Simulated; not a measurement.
# KSrVO4: gradients and densities at the nuclei

Aim: the electric field gradients, contact densities and, where there is spin, contact fields at the nuclei of KSrVO4, and how far they depend on positions and on the level of theory. The cell is a computed entry of the Materials Project. Planned: a single point, then r2SCAN, then a check of width with method with magnetization.

Computed with an electronic-structure code (DFT, PBE, plane-wave PAW, default files, scalar-relativistic, as far as a step names no other, unless a step's input says otherwise).

## (1) Starting point

The structure is orthorhombic, space group P2_12_12_1 (No. 19). The conventional cell has a = 5.931 Å, b = 7.556 Å, c = 10.098 Å, α = 90.00°, β = 90.00°, γ = 90.00°. K (site symmetry 1) has 9 O at 2.61 to 3.16 Å as nearest neighbours. Sr (site symmetry 1) is surrounded by 8 O at 2.55 to 2.83 Å. Around V (site symmetry 1) lie 4 O at 1.73 to 1.75 Å. O (site symmetry 1) is surrounded by 1 V at 1.75 Å. O (site symmetry 1) has 1 V at 1.74 Å as nearest neighbours. O (site symmetry 1) has 1 V at 1.73 Å as nearest neighbours.

As a file:

```
K Sr V O
1.0
     5.93148    0.00000    0.00000
     0.00000    7.55570    0.00000
     0.00000    0.00000   10.09798
K Sr V O
4 4 4 16
Cartesian
  2.8735 0.6867 5.8288
  3.0579 4.4646 9.3181
  0.0922 6.8690 0.7798
  5.8393 3.0911 4.2691
  5.8178 1.8879 8.0867
  2.8520 1.8900 2.0113
  3.0795 5.6678 3.0377
  0.1137 5.6657 7.0603
  2.8787 3.9687 5.8945
  0.0871 3.5870 0.8455
  5.8444 7.3649 4.2035
  3.0528 0.1908 9.2525
  3.0026 7.0261 0.7489
  1.4520 4.1975 1.7430
  1.5137 3.3582 6.7920
  0.3834 1.8982 0.6275
  4.4177 7.1361 8.3549
  3.3492 1.8796 9.4705
  4.5219 3.9039 1.7049
  1.5561 7.4296 8.3931
  5.8946 0.5296 5.7979
  4.4795 0.4197 3.3060
  0.0369 4.3074 9.3491
  2.9289 3.2483 4.3001
  1.4096 0.1261 3.3441
  2.5823 5.6575 5.6765
  4.3754 3.6518 6.7539
  5.5480 5.6761 4.4215
```

## (2) First run, atoms as given

File input.yaml:

```yaml
crystal:
  lattice:
    - [5.931481, 0.0, 0.0]
    - [0.0, 7.555703, 0.0]
    - [0.0, 0.0, 10.097979]
  atoms:
    - { symbol: K, position: [0.484456, 0.090886, 0.577228] }
    - { symbol: K, position: [0.515544, 0.590886, 0.922772] }
    - { symbol: K, position: [0.015544, 0.909114, 0.077228] }
    - { symbol: K, position: [0.984456, 0.409114, 0.422772] }
    - { symbol: Sr, position: [0.980827, 0.249863, 0.800819] }
    - { symbol: Sr, position: [0.480827, 0.250137, 0.199181] }
    - { symbol: Sr, position: [0.519173, 0.750137, 0.300819] }
    - { symbol: Sr, position: [0.019173, 0.749863, 0.699181] }
    - { symbol: V, position: [0.485324, 0.525257, 0.58373] }
    - { symbol: V, position: [0.014676, 0.474743, 0.08373] }
    - { symbol: V, position: [0.985324, 0.974743, 0.41627] }
    - { symbol: V, position: [0.514676, 0.025257, 0.91627] }
    - { symbol: O, position: [0.506217, 0.929909, 0.074161] }
    - { symbol: O, position: [0.244796, 0.555541, 0.172612] }
    - { symbol: O, position: [0.255204, 0.444459, 0.672612] }
    - { symbol: O, position: [0.064646, 0.251228, 0.062142] }
    - { symbol: O, position: [0.744796, 0.944459, 0.827388] }
    - { symbol: O, position: [0.564646, 0.248772, 0.937858] }
    - { symbol: O, position: [0.762348, 0.516688, 0.168838] }
    - { symbol: O, position: [0.262348, 0.983312, 0.831162] }
    - { symbol: O, position: [0.993783, 0.070091, 0.574161] }
    - { symbol: O, position: [0.755204, 0.055541, 0.327388] }
    - { symbol: O, position: [0.006217, 0.570091, 0.925839] }
    - { symbol: O, position: [0.493783, 0.429909, 0.425839] }
    - { symbol: O, position: [0.237652, 0.016688, 0.331162] }
    - { symbol: O, position: [0.435354, 0.748772, 0.562142] }
    - { symbol: O, position: [0.737652, 0.483312, 0.668838] }
    - { symbol: O, position: [0.935354, 0.751228, 0.437858] }
kpoints:
  mp_grid: { grid: [4, 3, 3] }
scf:
  occupations: { method: fermi_dirac, width: 0.02 }
hamiltonian:
  xc: pbe
  pseudopotentials: { kind: paw }
output:
  forces: true
  stress: true
  populations: true
  efg:
    quadrupole_moments_barn: { K: 0.0603, Sr: 0.305, V: -0.052, O: -0.02558 }
    contact_densities: true
  write_density: true
  write_potential: true
  elf: true
  volumetric_format: npy
```

On the command line:

```
dft run input.yaml --threads 1 --pin off --max-ram 3072MiB --backend cpu --events-out ev --progress --plain --runs-dir out
```

Output:

```text
Warning: RAYON_NUM_THREADS=1 ignored (pool sized by the plan → 1); use --threads N
Sr: output.efg is read without spin–orbit coupling, which moves field gradients at and beside such atoms by some per cent and up to a factor of two; PAW files take it under magnetization.noncollinear and magnetization.spin_orbit
Engine: dft, x86_64-unknown-linux-gnu
Pseudopotentials: kind: paw
Pseudopotential: K, paw, valence charge 9, recommended cutoff 420 eV (normal), K.paw
Pseudopotential: Sr, paw, valence charge 10, recommended cutoff 420 eV (normal), Sr.paw
Pseudopotential: V, paw, valence charge 13, recommended cutoff 420 eV (normal), V.paw
Pseudopotential: O, paw, valence charge 6, recommended cutoff 420 eV (normal), O.paw
Functional definition: PBE
  parameter kappa = 0.804
  parameter beta = 0.06672455060314922
  exchange = pbe_x(kappa = kappa, mu = beta*pi^2/3)
  correlation = pbe_c(beta = beta)
Crystal: 28 atoms, lattice volume = 452.556 Å³
Basis set: ecut = 420 eV, 8811 PW (Γ), exchange–correlation on 80×108×144 points (8 copies of the dense FFT grid, shifted against one another)
Bands: 140, of which v1, the nominal top of the filled ones, is band 112 counted from 1 (111 counted from 0)
Symmetry: 4 space group operations
Space group: P212121 (ITA 19), of the structure as read, at distance tolerance 7.7e-5 Å
k-points: 12 of 36 (time reversal used)
Non-local potential: K, projectors of the file, l = 0: 3, l = 1: 2, l = 2: 2
Non-local potential: Sr, projectors of the file, l = 0: 3, l = 1: 2, l = 2: 2
Non-local potential: V, projectors of the file, l = 0: 3, l = 1: 2, l = 2: 3, l = 3: 1
Non-local potential: O, projectors of the file, l = 0: 2, l = 1: 2, l = 2: 1
PAW form: soft (Blöchl's): semilocal exchange-correlation on the pseudo side does not see the compensation charge
PAW one-centre angular grid: K, 110 points (default); XC on 64 Gauss nodes
PAW one-centre angular grid: Sr, 110 points (default); XC on 64 Gauss nodes
PAW one-centre angular grid: V, 590 points (default); XC on 64 Gauss nodes
PAW one-centre angular grid: O, 110 points (default); XC on 64 Gauss nodes
Initial density: superposition of atomic densities (neutral atoms: chi_scale 0, normalization atom), corrected by the library's trained network
Initial wavefunctions: pseudopotential atomic-orbital guess
Functional: x = pbe(κ = 0.804, μ = 0.2195149727645171), c = pbe(β = 0.06672455060314922)
SCF iter   1: F=—  HF=-41091.448072 eV  |F-HF|=—  |Δ(HF+E_count)|=         —  Δρ=1.39e-3  dr2=5.32e-3  ethr=1.77e-3  ⟨swp⟩=6.2  Hψ=6580  notcnv=0  defer=82
preconditioner: auto → Resta (q_TF=auto, 2.427 Å⁻¹)  ε∞=4.4  [insulator: Δε(μ)=3.625 eV  Ē_g=12.537 eV  σ=0.020 eV  W_gap=1.00  n_scr=110 (ndim 8)  ℏωp=23.2 eV  f_vac=0.050  D(μ)=0.00/eV (n_scr^D=0)  ε∞_Penn≈4.4]
SCF iter   2: F=—  HF=-41091.471332 eV  |F-HF|=—  |Δ(HF+E_count)|=   2.33e-2  Δρ=8.59e-4  dr2=2.07e-3  ethr=2.38e-6  ⟨swp⟩=3.0  Hψ=4291  notcnv=0  defer=238
SCF iter   3: F=—  HF=-41091.472287 eV  |F-HF|=—  |Δ(HF+E_count)|=   9.54e-4  Δρ=5.34e-4  dr2=1.40e-3  ethr=9.23e-7  ⟨swp⟩=2.0  Hψ=2521  notcnv=0  defer=238
SCF iter   4: F=—  HF=-41091.472806 eV  |F-HF|=—  |Δ(HF+E_count)|=   5.19e-4  Δρ=3.23e-4  dr2=5.67e-4  ethr=6.23e-7  ⟨swp⟩=2.0  Hψ=1859  notcnv=0  defer=238
SCF iter   5: F=—  HF=-41091.472813 eV  |F-HF|=—  |Δ(HF+E_count)|=   6.60e-6  Δρ=1.11e-4  dr2=7.00e-5  ethr=2.53e-7  ⟨swp⟩=2.0  Hψ=1688  notcnv=0  defer=238
SCF iter   6: F=—  HF=-41091.472948 eV  |F-HF|=—  |Δ(HF+E_count)|=   1.35e-4  Δρ=5.69e-5  dr2=1.78e-5  ethr=3.12e-8  ⟨swp⟩=2.0  Hψ=2137  notcnv=0  defer=238
SCF iter   7: F=—  HF=-41091.472950 eV  |F-HF|=—  |Δ(HF+E_count)|=   1.32e-6  Δρ=1.82e-5  dr2=1.75e-6  ethr=7.95e-9  ⟨swp⟩=2.0  Hψ=2016  notcnv=0  defer=238
SCF iter   8: F=—  HF=-41091.472951 eV  |F-HF|=—  |Δ(HF+E_count)|=   9.98e-7  Δρ=1.20e-5  dr2=6.71e-7  ethr=7.80e-10  ⟨swp⟩=2.0  Hψ=2158  notcnv=0  defer=238
SCF iter   9: F=-41091.472951 eV  HF=-41091.472951 eV  |F-HF|=8.00e-9  |Δ(HF+E_count)|=   2.22e-8  Δρ=4.36e-6  dr2=8.03e-8  ethr=4.46e-11  ⟨swp⟩=16.8  Hψ=14744  notcnv=0
SCF 1 converged in 9 iterations: F = -41091.472951 eV  dr2 = 8.03e-8
SCF converged after 9 iterations
Free energy (F): -41091.472951 eV
Harris-Foulkes:  -41091.472951 eV  (|F-HF|=8.00e-9)
Internal energy: -41091.472951 eV  (E = F + TS)
E sigma→0 (E₀):  -41091.472951 eV
Fermi energy:    6.900597 eV
--- Per-component energies (eV) ---
  E_band       = -2012.777821
  E_kinetic    = 6133.783049
  E_local      = -17558.154983  (includes V_loc(G=0)·N_el)
  E_nonlocal   = 1419.734860
  E_hartree    = 6544.622277
  E_xc         = -2941.961829
  E_vxc        = -3481.683146  (∫ρ·V_xc dr)
  E_paw        = -20869.012983  (= ΣΔE_a)
  E_vpaw       = -1615.752788  (= ΣTr[D̂ρ^β])
  E_aug_tail   = 0.039847  (compensation charges beyond the density's cutoff)
  E_ewald      = -13820.523190
  E_smearing   = -0.000000  (= −TS)
  E_closure    = 0.000000  (closes the sum)
  Σ components = -41091.472951   (vs F -41091.472951, Δ=0.00e0)
--- Forces (eV/Å), atoms counted from 1 ---
  atom   1  K     -0.01606750    -0.00829702    -0.01143042
  atom   2  K      0.01606750    -0.00829702     0.01143042
  atom   3  K      0.01606750     0.00829702    -0.01143042
  atom   4  K     -0.01606750     0.00829702     0.01143042
  atom   5  Sr    -0.00591757     0.01021250     0.02417430
  atom   6  Sr    -0.00591757    -0.01021250    -0.02417430
  atom   7  Sr     0.00591757    -0.01021250     0.02417430
  atom   8  Sr     0.00591757     0.01021250    -0.02417430
  atom   9  V     -0.12788090     0.13465606    -0.05345779
  atom  10  V      0.12788090    -0.13465606    -0.05345779
  atom  11  V     -0.12788090    -0.13465606     0.05345779
  atom  12  V      0.12788090     0.13465606     0.05345779
  atom  13  O      0.01601285     0.27366472    -0.63945987
  atom  14  O     -0.54858353    -0.24624382    -0.35269432
  atom  15  O      0.54858353     0.24624382    -0.35269432
  atom  16  O     -0.11549149     0.77060477     0.08041045
  atom  17  O     -0.54858353     0.24624382     0.35269432
  atom  18  O     -0.11549149    -0.77060477    -0.08041045
  atom  19  O      0.57898977    -0.14587150    -0.31718325
  atom  20  O      0.57898977     0.14587150     0.31718325
  atom  21  O     -0.01601285    -0.27366472    -0.63945987
  atom  22  O      0.54858353    -0.24624382     0.35269432
  atom  23  O      0.01601285    -0.27366472     0.63945987
  atom  24  O     -0.01601285     0.27366472     0.63945987
  atom  25  O     -0.57898977    -0.14587150     0.31718325
  atom  26  O      0.11549149    -0.77060477     0.08041045
  atom  27  O     -0.57898977     0.14587150    -0.31718325
  atom  28  O      0.11549149     0.77060477    -0.08041045
  max |Σ_I F_I| component: 3.33e-16 eV/Å
--- Stress (GPa, compression-positive) ---
       -2.584108       0.000000       0.000000
        0.000000      -2.579287      -0.000000
        0.000000      -0.000000      -2.550762
  P = ⅓ Tr σ = -2.5714 GPa (-25.714 kbar)
--- PAW observables at the nuclei: V_zz in 10²¹ V/m², potentials from the cell's mean, atoms counted from 1 ---
  atom   1  K  V_zz =    -1.106099   η = 0.7420   by run symmetry: allowed   C_q = -1.6127 MHz
            electrostatic potential = -2066.429779 V   contact ρ = 34766.964152 e/Å³
  atom   2  K  V_zz =    -1.106099   η = 0.7420   by run symmetry: allowed   C_q = -1.6127 MHz
            electrostatic potential = -2066.429779 V   contact ρ = 34766.964152 e/Å³
  atom   3  K  V_zz =    -1.106099   η = 0.7420   by run symmetry: allowed   C_q = -1.6127 MHz
            electrostatic potential = -2066.429779 V   contact ρ = 34766.964152 e/Å³
  atom   4  K  V_zz =    -1.106099   η = 0.7420   by run symmetry: allowed   C_q = -1.6127 MHz
            electrostatic potential = -2066.429779 V   contact ρ = 34766.964152 e/Å³
  atom   5  Sr V_zz =    +4.660964   η = 0.9014   by run symmetry: allowed   C_q = +34.3740 MHz
            electrostatic potential = -5507.672691 V   contact ρ = 401061.424008 e/Å³
  atom   6  Sr V_zz =    +4.660964   η = 0.9014   by run symmetry: allowed   C_q = +34.3740 MHz
            electrostatic potential = -5507.672691 V   contact ρ = 401061.424008 e/Å³
  atom   7  Sr V_zz =    +4.660964   η = 0.9014   by run symmetry: allowed   C_q = +34.3740 MHz
            electrostatic potential = -5507.672691 V   contact ρ = 401061.424008 e/Å³
  atom   8  Sr V_zz =    +4.660964   η = 0.9014   by run symmetry: allowed   C_q = +34.3740 MHz
            electrostatic potential = -5507.672691 V   contact ρ = 401061.424008 e/Å³
  atom   9  V  V_zz =    -1.781773   η = 0.9187   by run symmetry: allowed   C_q = +2.2403 MHz
            electrostatic potential = -2687.180672 V   contact ρ = 66020.227745 e/Å³
  atom  10  V  V_zz =    -1.781773   η = 0.9187   by run symmetry: allowed   C_q = +2.2403 MHz
            electrostatic potential = -2687.180672 V   contact ρ = 66020.227745 e/Å³
  atom  11  V  V_zz =    -1.781773   η = 0.9187   by run symmetry: allowed   C_q = +2.2403 MHz
            electrostatic potential = -2687.180672 V   contact ρ = 66020.227745 e/Å³
  atom  12  V  V_zz =    -1.781773   η = 0.9187   by run symmetry: allowed   C_q = +2.2403 MHz
            electrostatic potential = -2687.180672 V   contact ρ = 66020.227745 e/Å³
  atom  13  O  V_zz =    +1.441594   η = 0.6414   by run symmetry: allowed   C_q = -0.8917 MHz
            electrostatic potential = -621.776872 V   contact ρ = 2158.558257 e/Å³
  atom  14  O  V_zz =    +1.207159   η = 0.6719   by run symmetry: allowed   C_q = -0.7467 MHz
            electrostatic potential = -621.765531 V   contact ρ = 2158.556440 e/Å³
  atom  15  O  V_zz =    +1.207159   η = 0.6719   by run symmetry: allowed   C_q = -0.7467 MHz
            electrostatic potential = -621.765531 V   contact ρ = 2158.556440 e/Å³
  atom  16  O  V_zz =    -1.082793   η = 0.9147   by run symmetry: allowed   C_q = +0.6697 MHz
            electrostatic potential = -621.792257 V   contact ρ = 2159.060775 e/Å³
  atom  17  O  V_zz =    +1.207159   η = 0.6719   by run symmetry: allowed   C_q = -0.7467 MHz
            electrostatic potential = -621.765531 V   contact ρ = 2158.556440 e/Å³
  atom  18  O  V_zz =    -1.082793   η = 0.9147   by run symmetry: allowed   C_q = +0.6697 MHz
            electrostatic potential = -621.792257 V   contact ρ = 2159.060775 e/Å³
  atom  19  O  V_zz =    +1.427633   η = 0.5118   by run symmetry: allowed   C_q = -0.8830 MHz
            electrostatic potential = -621.872966 V   contact ρ = 2158.417250 e/Å³
  atom  20  O  V_zz =    +1.427633   η = 0.5118   by run symmetry: allowed   C_q = -0.8830 MHz
            electrostatic potential = -621.872966 V   contact ρ = 2158.417250 e/Å³
  atom  21  O  V_zz =    +1.441594   η = 0.6414   by run symmetry: allowed   C_q = -0.8917 MHz
            electrostatic potential = -621.776872 V   contact ρ = 2158.558257 e/Å³
  atom  22  O  V_zz =    +1.207159   η = 0.6719   by run symmetry: allowed   C_q = -0.7467 MHz
            electrostatic potential = -621.765531 V   contact ρ = 2158.556440 e/Å³
  atom  23  O  V_zz =    +1.441594   η = 0.6414   by run symmetry: allowed   C_q = -0.8917 MHz
            electrostatic potential = -621.776872 V   contact ρ = 2158.558257 e/Å³
  atom  24  O  V_zz =    +1.441594   η = 0.6414   by run symmetry: allowed   C_q = -0.8917 MHz
            electrostatic potential = -621.776872 V   contact ρ = 2158.558257 e/Å³
  atom  25  O  V_zz =    +1.427633   η = 0.5118   by run symmetry: allowed   C_q = -0.8830 MHz
            electrostatic potential = -621.872966 V   contact ρ = 2158.417250 e/Å³
  atom  26  O  V_zz =    -1.082793   η = 0.9147   by run symmetry: allowed   C_q = +0.6697 MHz
            electrostatic potential = -621.792257 V   contact ρ = 2159.060775 e/Å³
  atom  27  O  V_zz =    +1.427633   η = 0.5118   by run symmetry: allowed   C_q = -0.8830 MHz
            electrostatic potential = -621.872966 V   contact ρ = 2158.417250 e/Å³
  atom  28  O  V_zz =    -1.082793   η = 0.9147   by run symmetry: allowed   C_q = +0.6697 MHz
            electrostatic potential = -621.792257 V   contact ρ = 2159.060775 e/Å³
--- Band table (eV; the first three rows and the last of 12) ---
  k-point 0: bands = ["-58.2894", "-58.2893", "-58.2893", "-58.2893", "-32.2379", "-32.2378", "-32.2373", "-32.2372", "-32.2306", "-32.2305", "-32.2304", "-32.2304", "-32.1910", "-32.1910", "-32.1909", "-32.1909", "-27.1241", "-27.1227", "-27.1045", "-27.1035", "-22.6022", "-22.6012", "-22.5928", "-22.5927", "-11.2714", "-11.2505", "-11.0108", "-10.9595", "-10.9012", "-10.7764", "-10.7687", "-10.7240", "-10.7097", "-10.6054", "-10.5243", "-10.5077", "-10.4526", "-10.4369", "-10.3997", "-10.3811", "-9.2121", "-9.1342", "-9.0735", "-9.0112", "-9.0073", "-8.8920", "-8.8848", "-8.8823", "-8.8018", "-8.7478", "-8.6906", "-8.6568", "-6.1824", "-6.1739", "-6.1731", "-6.1522", "-6.1407", "-6.1265", "-6.1238", "-6.1059", "-6.0933", "-6.0732", "-6.0529", "-6.0372", "2.0425", "2.2116", "2.2346", "2.3180", "2.3363", "2.4357", "2.4467", "2.4648", "2.5378", "2.5572", "2.5875", "2.6132", "2.6531", "2.6848", "2.7106", "2.7502", "2.7803", "2.8320", "2.8432", "2.9048", "2.9061", "2.9169", "3.1248", "3.2283", "3.3976", "3.5050", "3.5323", "3.5988", "3.6458", "3.6911", "3.7491", "3.7900", "3.8006", "3.9105", "3.9598", "4.1674", "4.2883", "4.3962", "4.5236", "4.6379", "4.6813", "4.7575", "4.7882", "4.8404", "4.9100", "5.0046", "5.0049", "5.1100", "8.7353", "8.7389", "8.8081", "8.8912", "8.8952", "8.9060", "8.9183", "9.0770", "9.9216", "9.9378", "9.9721", "10.0396", "10.0795", "10.1034", "10.1942", "10.2680", "10.3069", "10.3284", "10.3421", "10.4545", "10.4689", "11.6995", "11.9837", "12.2841", "12.3124", "12.7171", "12.7942", "12.8243"]
[... 3 lines left out ...]
--- Löwdin populations: 28 sites ---
  site symbol       q [e]
     0      K      8.2244
     1      K      8.2244
     2      K      8.2244
     3      K      8.2244
     4     Sr      8.2414
     5     Sr      8.2414
     6     Sr      8.2414
     7     Sr      8.2414
     8      V     11.7330
     9      V     11.7330
    10      V     11.7330
    11      V     11.7330
    12      O      6.8607
    13      O      6.8587
    14      O      6.8587
    15      O      6.8128
    16      O      6.8587
    17      O      6.8128
    18      O      6.8771
    19      O      6.8771
    20      O      6.8607
    21      O      6.8587
    22      O      6.8607
    23      O      6.8607
    24      O      6.8771
    25      O      6.8128
    26      O      6.8771
    27      O      6.8128
  spilling = 0.006999 (of n_electrons = 224.000000)
```

Wall time 97 s (1 thread of an x86-64 CPU, shared host); peak memory 1.1 GiB.

State: gap on the mesh 3.61 eV, largest force 0.783 eV/Å, pressure -2.6 GPa.

The printed gradients, by site:

```tsv
site	atoms	first shell	V_zz (10²¹ V/m²)	η	C_Q (MHz)
K	1, 2, 3, 4	1 O at 2.61 Å; also 8 O at 2.91–3.16 Å	-1.11	0.74	-1.61 (³⁹K)
Sr	5, 6, 7, 8	8 O at 2.55–2.83 Å	4.66	0.90	34.4 (⁸⁷Sr)
V	9, 10, 11, 12	4 O at 1.73–1.75 Å	-1.78	0.92	2.24 (⁵¹V)
O13	13, 21, 23, 24	1 V at 1.75 Å; also 2 Sr at 2.66–2.73 Å, 3 K at 2.91–3.03 Å	1.44	0.64	-0.892 (¹⁷O)
O14	14, 15, 17, 22	1 V at 1.74 Å; also 2 Sr at 2.55–2.71 Å, 3 K at 3.00–3.16 Å	1.21	0.67	-0.747 (¹⁷O)
O16	16, 18, 26, 28	1 V at 1.73 Å; also 1 K at 2.61 Å, 2 Sr at 2.69–2.83 Å	-1.08	0.91	0.670 (¹⁷O)
O19	19, 20, 25, 27	1 V at 1.75 Å; also 2 Sr at 2.63–2.64 Å, 2 K at 2.94–3.00 Å	1.43	0.51	-0.883 (¹⁷O)
```

C_Q = eQV_zz/h, which is 24.18 MHz for Q = 1 b and V_zz = 10²¹ V/m²; η = (V_xx − V_yy)/V_zz. Q values from Pyykkö, Mol. Phys. 116, 1328 (2018).

Direction of the V_zz axis (Cartesian unit vector):

| site | atom | x | y | z |
| --- | --- | --- | --- | --- |
| K | 1 | 0.20 | 0.88 | -0.43 |
| O13 | 13 | -0.04 | -0.38 | 0.93 |
| O14 | 14 | 0.79 | 0.26 | 0.55 |
| O19 | 19 | 0.85 | -0.30 | -0.43 |

Density in a lattice plane of the grid's cell (edges 7.56 and 10.10 Å, at 0.006 of the third edge), which holds K and Sr and V and O.

Values in e/Å³, 12 rows by 8 columns:
```
 0.03  0.06  0.27  0.11  2.44  3.84  0.07  0.03
 0.06  0.55  2.50  0.56  0.23  0.30  0.11  0.05
 0.04  0.38  2.47  0.38  0.04  0.40  2.54  0.39
 0.21  0.27  0.10  0.06  0.06  0.58  2.59  0.58
 2.39  3.75  0.07  0.03  0.03  0.06  0.27  0.11
 1.24  0.67  0.08  1.04  0.35  0.12  0.95  0.30
12.95  0.16  0.17  4.01  1.68  0.23  3.23  1.66
 0.62  0.09  0.04  0.55  0.20  0.04  0.16  0.17
 0.06  0.03  0.02  0.03  0.06  0.03  0.02  0.03
 0.22  0.05  0.19  0.19  0.78  0.10  0.04  0.63
 1.74  0.25  3.99  1.77 13.54  0.16  0.17  4.07
 0.34  0.13  1.03  0.31  1.12  0.64  0.08  1.01
```
Columns run along the first of these edges and rows up along the second, over one cell in 8 and 12 even steps from the bottom left corner. Atoms in the plane (fractional): K at (0.91, 0.08), K at (0.41, 0.42), Sr at (0.25, 0.80), Sr at (0.75, 0.70), V at (0.47, 0.08), V at (0.97, 0.42), O at (0.07, 0.57), O at (0.57, 0.93).

ELF in the same plane.

Ten even steps from '0' (0.01) to '9' (0.87):
```
000112116968940011
000366206978940000
003999931798400000
006933960110267300
003999930003999930
110267300006922960
798400000004999931
978940000000466306
968940010000011116
368611899601798612
841106989922998738
870007989921899548
410003899700577315
010000121000012000
000000000000000000
000012100011000121
700577316510003899
932999658870007989
922988738851106989
701799611268611899
```
Columns run along the first of these edges and rows up along the second, over one cell in 18 and 20 even steps from the bottom left corner. Atoms in the plane (fractional): K at (0.91, 0.08), K at (0.41, 0.42), Sr at (0.25, 0.80), Sr at (0.75, 0.70), V at (0.47, 0.08), V at (0.97, 0.42), O at (0.07, 0.57), O at (0.57, 0.93).

Both are smooth fields of the valence electrons: close to the nuclei they are not physical.

The highest ELF values outside the cores: 0.85 in the shell around O, 0.6 Å from O; 0.85 beside O, off the lines to its neighbours, 0.6 Å from O.

(Part 1 of 3 ends here.)
